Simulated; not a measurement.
Set up this calculation, as the native input.

```
Task                : relaxation of cell and atoms
Functional          : BLYP
Potentials or basis : built-in PAW
Cutoff              : 420 eV (not typed: the program's choice for these potentials)
k mesh              : 5 × 5 × 4
Occupations         : fermi-dirac, width 0.05 eV
Spin                : no spin polarisation
```

Ge2Sb2Te5:

```
Te Sb Ge
1.0
     6.83914   -3.06601    0.00000
     6.83914    3.06601    0.00000
    -6.83098    0.00000    6.84761
Te Sb Ge
5 2 2
Cartesian
  5.4948 0.0000 2.6461
  9.5385 0.0000 1.3429
  0.0699 0.0000 0.0441
  -2.7069 0.0000 5.5452
  1.3918 0.0000 4.0888
  8.3181 0.0000 4.0255
  -1.3207 0.0000 2.8579
  2.6055 0.0000 1.2862
  6.7274 0.0000 0.0756
```

The cell comes from a database or a generator and needn't be the stable form of this composition.

These files were run (other wordings do the same):

input.yaml

```yaml
crystal:
  lattice:
    - [6.839136, -3.066006, 0.0]
    - [6.839136, 3.066006, 0.0]
    - [-6.830977, 0.0, 6.847609]
  atoms:
    - { symbol: Te, position: [0.594702, 0.594702, 0.386433] }
    - { symbol: Te, position: [0.795288, 0.795288, 0.196112] }
    - { symbol: Te, position: [0.008324, 0.008324, 0.006435] }
    - { symbol: Te, position: [0.206519, 0.206519, 0.809803] }
    - { symbol: Te, position: [0.399959, 0.399959, 0.597118] }
    - { symbol: Sb, position: [0.901708, 0.901708, 0.587873] }
    - { symbol: Sb, position: [0.11187, 0.11187, 0.417352] }
    - { symbol: Ge, position: [0.284287, 0.284287, 0.18783] }
    - { symbol: Ge, position: [0.497343, 0.497343, 0.011044] }
hamiltonian:
  xc: blyp
  pseudopotentials: { kind: paw }
kpoints:
  mp_grid: { grid: [5, 5, 4] }
scf:
  occupations: { method: fermi_dirac, width: 0.05 }
output:
  forces: true
  stress: true
  eigenvalues: true
relax:
  f_tol: 0.01
  max_steps: 40
  cell: { stress_tol: 0.05 }
```

Potentials or basis: built-in PAW.

The run is started by

```console
$ dft run input.yaml --threads 4 --pin off --max-ram 11264MiB --backend cpu --events-out ev --progress --plain --runs-dir out
```

Results of the run:

```
Relaxed volume                         : 39.90 Å³/atom
Relaxed cell                           : a = 8.099 Å, b = 8.099 Å, c = 10.425 Å, α = 128.70°, β = 128.70°, γ = 45.62°
Space group after relaxing (to 0.05 Å) : Cm (No. 8)
Energy gained by relaxing              : 63.4 meV/atom
Ionic steps                            : 19
Pressure after relaxing                : 0.0 GPa
Largest force after relaxing           : 0.007 eV/Å
Band gap on the k mesh                 : 0.54 eV, indirect (least direct gap 0.56 eV)
```

Caveat: the volume moved by over 15 %; odd divisions of the mesh miss points on the zone boundary, where band edges often lie, so the gap on the mesh can be too wide; the plane-wave basis is chosen anew once the cell has moved, so the energies of steps on either side of that aren't comparable; spin-orbit coupling is left out, which moves the levels of the heavy elements; the PAW data sets come from PBE, with cores solved anew for the run's functional, which leaves a small shift of forces and pressure.

Run time: 11 min on 4 threads of Arm Neoverse V1, with other jobs on the host, peak memory 1.5 GiB.
